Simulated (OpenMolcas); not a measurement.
# Ta⁴⁺ among point charges: CASSCF and CASPT2 levels and susceptibility

Aim: the splitting of the states of Ta⁴⁺ in the field of 3 point charges, its lowest levels with spin-orbit coupling and its magnetic susceptibility.

Method: state-averaged CASSCF and CASPT2, spin-orbit coupling by RASSI with atomic mean-field integrals. Code: OpenMolcas 26.06.

**1. The atom as given**

```
Species                           : Ta⁴⁺ (tantalum, Z = 73, 69 electrons)
Basis                             : ANO-RCC-VTZP [8s7p5d3f2g1h], 104 functions
Scalar Hamiltonian                : DKH2, point nucleus
Inactive shells                   : 1s 2s 2p 3s 3p 3d 4s 4p 4d 4f 5s 5p
Active space                      : 1 electron in 5 orbitals (5d)
Some configurations of this space : 5d
Orbitals                          : optimised for each spin and parity, averaged over all roots
```

The outer shells:

5d
```
5d [↑ ][  ][  ][  ][  ]
```

The ion sits among 3 point charges of -2 e arranged as a planar triangle (D3h), 2.05 Å from the ion.

Each step is its own input file, run in one work folder so that later steps find the files of earlier ones. Labels, J, g values, rates, χT and fits are worked out afterwards by a script from the matrices that RASSI stores.

**2. Basis and integrals**

File a.inp:

```
&GATEWAY
Coord
1

Ta 0.0 0.0 0.0
Basis=ANO-RCC-VTZP
Group=NoSym
NoMove
AngMom=0.0 0.0 0.0
AMFI
XField
3 Angstrom 0
2.050000 0.000000 0.000000 -2.000000
-1.025000 1.775352 0.000000 -2.000000
-1.025000 -1.775352 0.000000 -2.000000
&SEWARD
```

On the command line:

```
$ OMP_NUM_THREADS=1 MOLCAS_MEM=1689 MOLCAS_PROJECT=a pymolcas a.inp > a.log
```

Output:

```text
Basis set label: TA.ANO-RCC...8S7P5D3F2G1H.

      Electronic valence basis set:
      ------------------
      Associated Effective Charge  73.000000 au
      Associated Actual Charge     73.000000 au
      Nuclear Model: Point charge

      Shell  nPrim  nBasis  Cartesian Spherical Contaminant
         s      24       8        X
         p      21       7        X
         d      15       5                 X
         f      11       3                 X
         g       4       2                 X
         h       2       1                 X
                  Relativistic Douglas-Kroll-Hess integrals:
                    - DKH order of Hamiltonian: 2
                    - DKH order of Properties : 0
                  Atomic mean-field integrals
```

**3. Reference wave functions, doublets, 5 roots**

File a.inp:

```
&RASSCF
FileOrb=start.orb
Symmetry=1
Spin=2
nActEl=1 0 0
Inactive=34
Ras2=5
CIRoot=5 5 1
SDav=5
CIMx=300
Iter=120 100
PrWF=0.3
OrbListing=Nothing
MaxOrb=0
>>> COPY $Project.JobIph JOB001
```

start.orb holds the contracted functions of the basis, ordered by shell, or the orbitals of the step before.

Output, shortened:

```text
[...]
      Number of active orbitals                  5
[...]
      Spin quantum number                      0.5
[...]
      Active orbitals                            5
[...]
      Number of CSFs                             5
      Number of root(s) required                 5
[...]
      Convergence after 11 iterations
[...]
      Natural orbitals and occupation numbers for root  1
      sym 1:   0.000000  -0.000000   1.000000   0.000000  -0.000000
      Natural orbitals and occupation numbers for root  2
      sym 1:   0.000000   0.000000   1.000000  -0.000000  -0.000000
      Natural orbitals and occupation numbers for root  3
      sym 1:   0.000000   1.000000  -0.000000   0.000000  -0.000000
::    RASSCF root number  1 Total energy: -15593.30054409
::    RASSCF root number  2 Total energy: -15593.26505245
::    RASSCF root number  3 Total energy: -15593.26505245
::    RASSCF root number  4 Total energy: -15593.18640221
::    RASSCF root number  5 Total energy: -15593.18640220
```

**4. State interaction with spin-orbit coupling**

File a.inp:

```
&RASSI
NrOfJobIphs=1 5
1 2 3 4 5
IphNames
JOB001
EJob
SpinOrbit
DIPRint=1.0
SOCoupling=1000.0
Subsets=2
Property=9
'ANGMOM' 1 'ANGMOM' 2 'ANGMOM' 3 'MLTPL  1' 1 'MLTPL  1' 2 'MLTPL  1' 3
'AMFI' 1 'AMFI' 2 'AMFI' 3
SOProperty=3
'ANGMOM' 1 'ANGMOM' 2 'ANGMOM' 3
```

Output, shortened:

```text
SPIN-FREE ENERGIES:
  (Shifted by EMIN (a.u.) =     -15593.3005440857)
 SF State       Relative EMIN(au)   Rel lowest level(eV)    D:o, cm**(-1)      L_eff
     1             0.0000000000        0.0000000000              0.0000         1.8
     2             0.0354916397        0.9657767157           7789.5145         1.9
     3             0.0354916397        0.9657767157           7789.5145         1.9
     4             0.1141418798        3.1059587774          25051.2470         2.0
     5             0.1141418814        3.1059588212          25051.2473         2.0
     Dipole printing threshold changed to   1.00000000E+00
[...]
Eigenvalues of complex Hamiltonian:
   -----------------------------------
  (Shifted by EMIN (a.u.) =     -15593.3005440857)
 SO State       Relative EMIN(au)   Rel lowest level(eV)    D:o, cm**(-1)     J-value
     1            -0.0047925365        0.0000000000              0.0000         1.6
     2            -0.0047925365        0.0000000000              0.0000         1.6
     3             0.0344841588        1.0687733269           8620.2382         2.1
     4             0.0344841588        1.0687733269           8620.2382         2.1
     5             0.0389805935        1.1911275477           9607.0916         1.6
     6             0.0389805935        1.1911275477           9607.0916         1.6
     7             0.1043020458        2.9686148168          23943.4932         1.4
     8             0.1043020458        2.9686148168          23943.4932         1.4
     9             0.1262927790        3.5670131512          28769.9013         1.1
    10             0.1262927790        3.5670131512          28769.9013         1.1
Weights of the five most important spin-orbit-free states for each spin-orbit state.
[...]
```

These steps took 6.3 s in all on 1 thread of Arm Neoverse V2, shared host.

Spin-free states, with their symmetry labels:

```
state  degeneracy  E (cm-1)  free-ion L (%)
  2A1           1         0         D (100)
   2E           2      7790         D (100)
   2E           2     25051         D (100)
```

With spin-orbit coupling:

| E (cm-1) | Degeneracy | Label | 2S+1 | g |
| --- | --- | --- | --- | --- |
| 0.0 | 2 | E1/2 | 2 | 0.26 0.26 1.76 |
| 8620 | 2 | E1/2 | 2 | 0.24 1.74 1.74 |
| 9607 | 2 | E3/2 | 2 | 0.00 0.00 3.92 |
| 23943 | 2 | E3/2 | 2 | 0.00 0.00 1.98 |
| 28770 | 2 | E1/2 | 2 | 0.00 0.00 5.91 |

Labels of spin-orbit levels are those of the rotation subgroup (D3 for D3h). Principal g values are given for doublets only; a zero marks a field direction without first-order Zeeman splitting.

Powder χT (cm³ K/mol): 0.10 at 2 K, 0.10 at 5 K, 0.10 at 10 K, 0.10 at 20 K, 0.10 at 50 K, 0.11 at 100 K, 0.11 at 150 K, 0.12 at 200 K, 0.12 at 250 K, 0.13 at 300 K.

Orbitals of the lowest block (energies include the constant potential of the surroundings):

```
shell     space  energy (hartree)  mean occupation  ⟨r²⟩ (bohr²)
   1s  inactive        -2485.8921            2.000      0.000446
   2s  inactive         -432.5127            2.000       0.00729
   2p  inactive         -380.4187            6.000       0.00601
   3s  inactive         -101.3447            2.000        0.0477
   3p  inactive          -85.4620            6.000        0.0483
   3d  inactive          -66.2007           10.000        0.0404
   4s  inactive          -21.8347            2.000         0.238
   4p  inactive          -16.5003            6.000         0.270
   4d  inactive           -9.4006           10.000         0.318
   4f  inactive           -1.5067           14.000         0.486
   5s  inactive           -3.1889            2.000          1.38
   5p  inactive           -1.7406            6.000          1.82
   5d      RAS2                              1.000          3.86
```

**5. CASPT2: IPEA 0.25, imaginary shift 0.1 (closed shells correlated: 4f 5s 5p)**

File a.inp:

```
>>> COPY JOB001 $Project.JobIph
&CASPT2
Multistate=5 1 2 3 4 5
NoMult
Frozen=23
IPEA=0.25
Imaginary=0.1
MaxIter=60
WThr=0.0 0.3 0.05
PrWF=0.5
NoMix
```

Output:

```text
Orbital specifications:
      -----------------------

      Symmetry species                           1
                                                 a
      Frozen orbitals                           23
      Inactive orbitals                         11
      Active orbitals                            5
      Secondary orbitals                        65
      Deleted orbitals                           0
      Number of basis functions                104
Type of calculation                        SS-CASPT2
      Fock operator                              state-specific
      IPEA shift                                 0.25
      Real shift                                 0.00
      Imaginary shift                            0.10
      The input orbitals will be transformed to quasi-canonical
Reference energy:      -15593.3005440857
      E2 (Non-variational):      -1.0880438449
      Shift correction:          -0.0001390320
      E2 (Variational):          -1.0881828770
      Total energy:          -15594.3887269627
      Residual norm:              0.0000001717
      Reference weight:           0.90844
      Contributions to the CASPT2 correlation energy
      Active & Virtual Only:          0.0000000003
      One Inactive Excited:          -0.0579114344
      Two Inactive Excited:          -1.0301324108
Reference energy:      -15593.2650524461
      E2 (Non-variational):      -1.0871990123
      Shift correction:          -0.0001363706
      E2 (Variational):          -1.0873353829
      Total energy:          -15594.3523878289
      Residual norm:              0.0000003083
      Reference weight:           0.90901
      Contributions to the CASPT2 correlation energy
      Active & Virtual Only:         -0.0000000002
      One Inactive Excited:          -0.0607780084
      Two Inactive Excited:          -1.0264210037
::    CASPT2 Root  1     Total energy: -15594.38872696
::    CASPT2 Root  2     Total energy: -15594.35238783
::    CASPT2 Root  3     Total energy: -15594.35238729
::    CASPT2 Root  4     Total energy: -15594.27607180
::    CASPT2 Root  5     Total energy: -15594.27550544
```

This run took 6 s in all on 1 thread of Arm Neoverse V2, shared host.

SS-CASPT2: lowest energy less the reference's lowest, -1.0882 hartree; reference weights 0.908 to 0.909.

Spin-free states, with their symmetry labels:

```
state  degeneracy  E (cm-1)  free-ion L (%)
  2A1           1         0         D (100)
   2E           2      7976         D (100)
   2E           2     24787         D (100)
```

With spin-orbit coupling:

| E (cm-1) | Degeneracy | Label | 2S+1 | g |
| --- | --- | --- | --- | --- |
| 0 | 2 | E1/2 | 2 | 0.29 0.29 1.77 |
| 8760 | 2 | E1/2 | 2 | 0.23 1.71 1.71 |
| 9750 | 2 | E3/2 | 2 | 0.00 0.00 3.92 |
| 23670 | 2 | E3/2 | 2 | 0.00 0.00 1.98 |
| 28480 | 2 | E1/2 | 2 | 0.00 0.00 5.91 |

Powder χT (cm³ K/mol): 0.10 at 2 K, 0.10 at 5 K, 0.10 at 10 K, 0.10 at 20 K, 0.11 at 50 K, 0.11 at 100 K, 0.12 at 150 K, 0.12 at 200 K, 0.12 at 250 K, 0.13 at 300 K.

**6. The methods side by side**

A. CASSCF
B. SS-CASPT2, IPEA 0.25, imaginary shift 0.1 (closed shells correlated: 4f 5s 5p)

```
method  ground state  first state of that spin (cm-1)  first gap with spin-orbit (cm-1)  χT at 300 K
     A           2A1                          2E 7790                            8620.2         0.13
     B           2A1                          2E 7976                            8761.7         0.13
```

**7. What came out**

| quantity | value |
| --- | --- |
| method | SS-CASPT2, IPEA 0.25, imaginary shift 0.1 (closed shells correlated: 4f 5s 5p) |
| spin-free ground state | 2A1, 1-fold in its orbital part |
| first state of the same spin within the active space | 2E at 7980 cm⁻¹ |
| lowest level | 2-fold E1/2, g = 0.29, 0.29, 1.77 |
| next level | 8761.7 cm⁻¹ |
| χT at 300 K | 0.13 cm³ K/mol |
| effective moment at 300 K | 1.01 μB |

Cost by method:

```
                                                 method  time of its own steps  time with the reference
                                              A. CASSCF                  6.3 s                    6.3 s
B. SS-CASPT2, IPEA 0.25, imaginary shift 0.1, +4f 5s 5p                    6 s                     12 s
```

Times are of one thread on a shared host.

The spin-free ground state (2A1) comes to 100 % from free-ion D terms and keeps the highest spin of the shell. χT at 300 K is 0.13, against 0.38 cm³ K/mol for the spin alone, so orbital moment lowers it. CASPT2 does not keep the components of a term degenerate, and the means are used. The field of point charges can differ much from that of real complexes. Point charges carry no covalency, so the field is a model and not that of real ligands.
